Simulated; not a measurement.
# Ta2C: properties at the relaxed cell, part 2 of 2

This session takes Ta2C and sets out to see whether it has a gap, which orbitals make up the states near it and how charge is shared and compare with the cell as listed.

DFT PBE, scalar-relativistic, plane waves, PAW.

### 6 The listed cell with its atoms relaxed

input.yaml reads:

```yaml
crystal:
  lattice:
    - [3.1059007354, 0.0, 0.0]
    - [-1.5529503677, 2.6897889385, 0.0]
    - [0.0, 0.0, 4.9464]
  atoms:
    - { symbol: Ta, position: [0.3333333333, 0.6666666667, 0.25201] }
    - { symbol: Ta, position: [0.6666666667, 0.3333333333, 0.74799] }
    - { symbol: C, position: [0.0, 0.0, 0.0] }
basis:
  ecutwfc: 420
kpoints:
  mp_grid: { grid: [18, 18, 8] }
hamiltonian:
  xc: pbe
scf:
  occupations: { method: gaussian, width: 0.1 }
output:
  forces: true
  stress: true
  eigenvalues: true
relax:
  adjacent_minimum: "off"
  f_tol: 0.01
  max_steps: 40
```

Command:

```sh
> dft run input.yaml --threads 1 --pin off --max-ram 2560MiB --backend cpu --events-out ev --progress --plain --runs-dir out
```

Output, cut to the lines that bear on the results:

```text
Warning: output.stress: scf.convergence.dr2_threshold = 1e-7 eV (the SCF's general default) is looser than the 3e-10 eV advised for a printed stress (1e-10 eV for each atom of the cell: 3). What an SCF threshold leaves in a stress goes as its square root, and in the free energy as the [...]
Warning: RAYON_NUM_THREADS=1 ignored (pool sized by the plan → 1); use --threads N
[...]
Pseudopotentials: kind: paw
Pseudopotential: Ta, paw, valence charge 13, recommended cutoff 420 eV (normal), Ta.paw
Pseudopotential: C, paw, valence charge 4, recommended cutoff 420 eV (normal), C.paw
Functional definition: PBE
[...]
Crystal: 3 atoms, lattice volume = 41.323 Å³
Basis set: ecut = 420 eV, 809 PW (Γ), exchange–correlation on 48×48×72 points (8 copies of the dense FFT grid, shifted against one another)
Bands: 19, of which v1, the nominal top of the filled ones, is band 15 counted from 1 (14 counted from 0)
Symmetry: 12 space group operations
Space group: P-3m1 (ITA 164), of the structure as read, at distance tolerance 3.5e-5 Å
k-points: 266 of 2592
[...]
Entropy (-TS):   -0.003844 eV (-1.281 meV/atom)
Fermi energy:    18.529996 eV
[...]
--- Forces (eV/Å), atoms counted from 1 ---
  atom   1  Ta    -0.00000000     0.00000000    -0.00082074
  atom   2  Ta    -0.00000000    -0.00000000     0.00082074
  atom   3  C      0.00000000     0.00000000     0.00000000
[...]
--- Stress (GPa, compression-positive) ---
        3.805214      -0.000000       0.000000
        0.000000       3.805214      -0.000000
        0.000000      -0.000000       3.012796
  P = ⅓ Tr σ = 3.5411 GPa (35.411 kbar)
--- Band table (eV; the first three rows and the last of 266) ---
  k-point 0: bands = ["-49.3105", "-49.2431", "-16.2938", "-15.6166", "-15.6166", "-15.5059", "-15.5059", "-15.4232", "5.5223", "11.6981", "14.9573", "14.9573", "15.4280", "18.5106", "19.0340", "19.0340", "19.6613", "19.6613", "20.8529"]
[...]
--- Relaxed structure (3 steps of the walk, 2 accepted, 0 SCFs on fresh bases) ---
  F+E_penalty+E_count = -20117.29111283 eV   max|allowed force component| = 8.207e-4 eV/Å
  atoms:
    - { symbol: Ta, position: [0.3333333333333333, 0.6666666666666666, 0.25342836323186657] }
    - { symbol: Ta, position: [0.6666666666666666, 0.3333333333333333, 0.7465716367681334] }
    - { symbol: C, position: [3.729246181163537e-36, 7.458492362327074e-36, 0.0] }
```

Run time: 32 s. Hardware: 1 thread of Arm Neoverse V1, shared host; peak memory 0.45 GiB.

The steps of the relaxation:

```
step  E - E(step 1) (eV/cell)  largest force component (eV/Å)
   1                   0.0000                          0.2135
   2                   0.0008                          0.2622
   3                  -0.0015                          0.0008
```

Step 1 is the start. Step 2 was tried and not accepted.

### 7 Changed: xc rpbe, ecutwfc left out

input.yaml reads:

```yaml
crystal:
  lattice:
    - [3.1059007354, 0.0, 0.0]
    - [-1.5529503677, 2.6897889385, 0.0]
    - [0.0, 0.0, 4.9464]
  atoms:
    - { symbol: Ta, position: [0.3333333333, 0.6666666667, 0.2534283632] }
    - { symbol: Ta, position: [0.6666666667, 0.3333333333, 0.7465716368] }
    - { symbol: C, position: [0.0, 0.0, 0.0] }
kpoints:
  mp_grid: { grid: [18, 18, 8] }
hamiltonian:
  xc: rpbe
scf:
  occupations: { method: gaussian, width: 0.1 }
output:
  forces: true
  eigenvalues: true
  stress: true
```

Command:

```sh
> dft run input.yaml --threads 1 --pin off --max-ram 2560MiB --backend cpu --events-out ev --progress --plain --runs-dir out
```

Output, cut to the lines that bear on the results:

```text
Warning: RAYON_NUM_THREADS=1 ignored (pool sized by the plan → 1); use --threads N
[...]
[... 3 set-up lines as earlier in the session ...]
Functional definition: RPBE
[...]
Crystal: 3 atoms, lattice volume = 41.323 Å³
Basis set: ecut = 420 eV, 809 PW (Γ), exchange–correlation on 48×48×72 points (8 copies of the dense FFT grid, shifted against one another)
Bands: 19, of which v1, the nominal top of the filled ones, is band 15 counted from 1 (14 counted from 0)
[... 2 set-up lines as earlier in the session ...]
k-points: 266 of 2592
[...]
SCF iter   1: F=—  HF=-20143.637432 eV  |F-HF|=—  |Δ(HF+E_count)|=         —  Δρ=7.68e-3  dr2=2.30e-2  ethr=1.77e-3  ⟨swp⟩=5.1  Hψ=23261  notcnv=0
[...]
SCF iter   6: F=-20143.632886 eV  HF=-20143.632886 eV  |F-HF|=1.35e-8  |Δ(HF+E_count)|=   6.93e-8  Δρ=6.86e-6  dr2=2.21e-8  ethr=3.33e-10  ⟨swp⟩=5.9  Hψ=22505  notcnv=0
[...]
SCF converged after 6 iterations
Free energy (F): -20143.632886 eV
[...]
E sigma→0 (E₀):  -20143.630960 eV
Entropy (-TS):   -0.003851 eV (-1.284 meV/atom)
Fermi energy:    18.641161 eV
[...]
--- Forces (eV/Å), atoms counted from 1 ---
  atom   1  Ta    -0.00000000     0.00000000     0.08407850
  atom   2  Ta    -0.00000000    -0.00000000    -0.08407850
  atom   3  C      0.00000000     0.00000000     0.00000000
[...]
--- Stress (GPa, compression-positive) ---
        7.488397       0.000000       0.000000
        0.000000       7.488397      -0.000000
        0.000000       0.000000       6.778984
  P = ⅓ Tr σ = 7.2519 GPa (72.519 kbar)
--- Band table (eV; the first three rows and the last of 266) ---
  k-point 0: bands = ["-49.2501", "-49.1830", "-16.2225", "-15.5485", "-15.5485", "-15.4384", "-15.4384", "-15.3552", "5.5689", "11.7948", "15.0560", "15.0560", "15.4923", "18.6222", "19.1472", "19.1472", "19.7741", "19.7741", "20.9738"]
[...]
```

Wall time 11 s (1 thread of Arm Neoverse V1, shared host); peak memory 0.43 GiB.

| run | ending | energy change | pressure (GPa) | gap (eV) | force (eV/Å) | cycles | time |
| --- | --- | --- | --- | --- | --- | --- | --- |
| step 6 | converged | - | 3.5 | 0.00 | 0.00 | - | 32 s |
| variant | converged | not comparable | 7.3 | 0.00 | 0.08 | 6 | 11 s |

After a change of functional the difference of the totals has no physical meaning; the pressure goes from 3.5 to 7.3 GPa and the largest force goes from 0.00 to 0.08 eV/Å. At this fixed cell a higher pressure means that this functional prefers a larger volume than the reference.

### 8 Summary of results

This closing draws on all 2 parts.

```
                                                                         quantity                                                                                            value
                                                                              gap                                                                                     none (metal)
                                                        states at the Fermi level                                                                             0.63 per eV per cell
                                                                    Bader charges                                                                              Ta +0.96, C -1.92 e
                                                                      listed cell                                   2.6 meV/atom above the relaxed cell, 4.0 GPa, gap none (metal)
                                                       listed cell, atoms relaxed                                   2.1 meV/atom above the relaxed cell, 3.5 GPa, gap none (metal)
step 3, run with dr2_threshold 1.0e-09, scf.algorithm direct_min (against step 2)                                                                                     0.0 meV/atom
 step 5, run with occupations.method tetrahedron, width left out (against step 4)                                                                                     0.0 meV/atom
                      step 7, run with xc rpbe, ecutwfc left out (against step 6)  converged; the pressure goes from 3.5 to 7.3 GPa; the largest force goes from 0.00 to 0.08 eV/Å
```

**Reading.** Bands cross the Fermi level: a metal at this level of theory. Of the projected weight within 0.25 eV of the Fermi level, the largest part is Ta 5d (94 %). Bader charges reach 1.9 e, so charge transfer in this metal is strong. These runs have no spin-orbit coupling; with Ta it would split and shift bands.
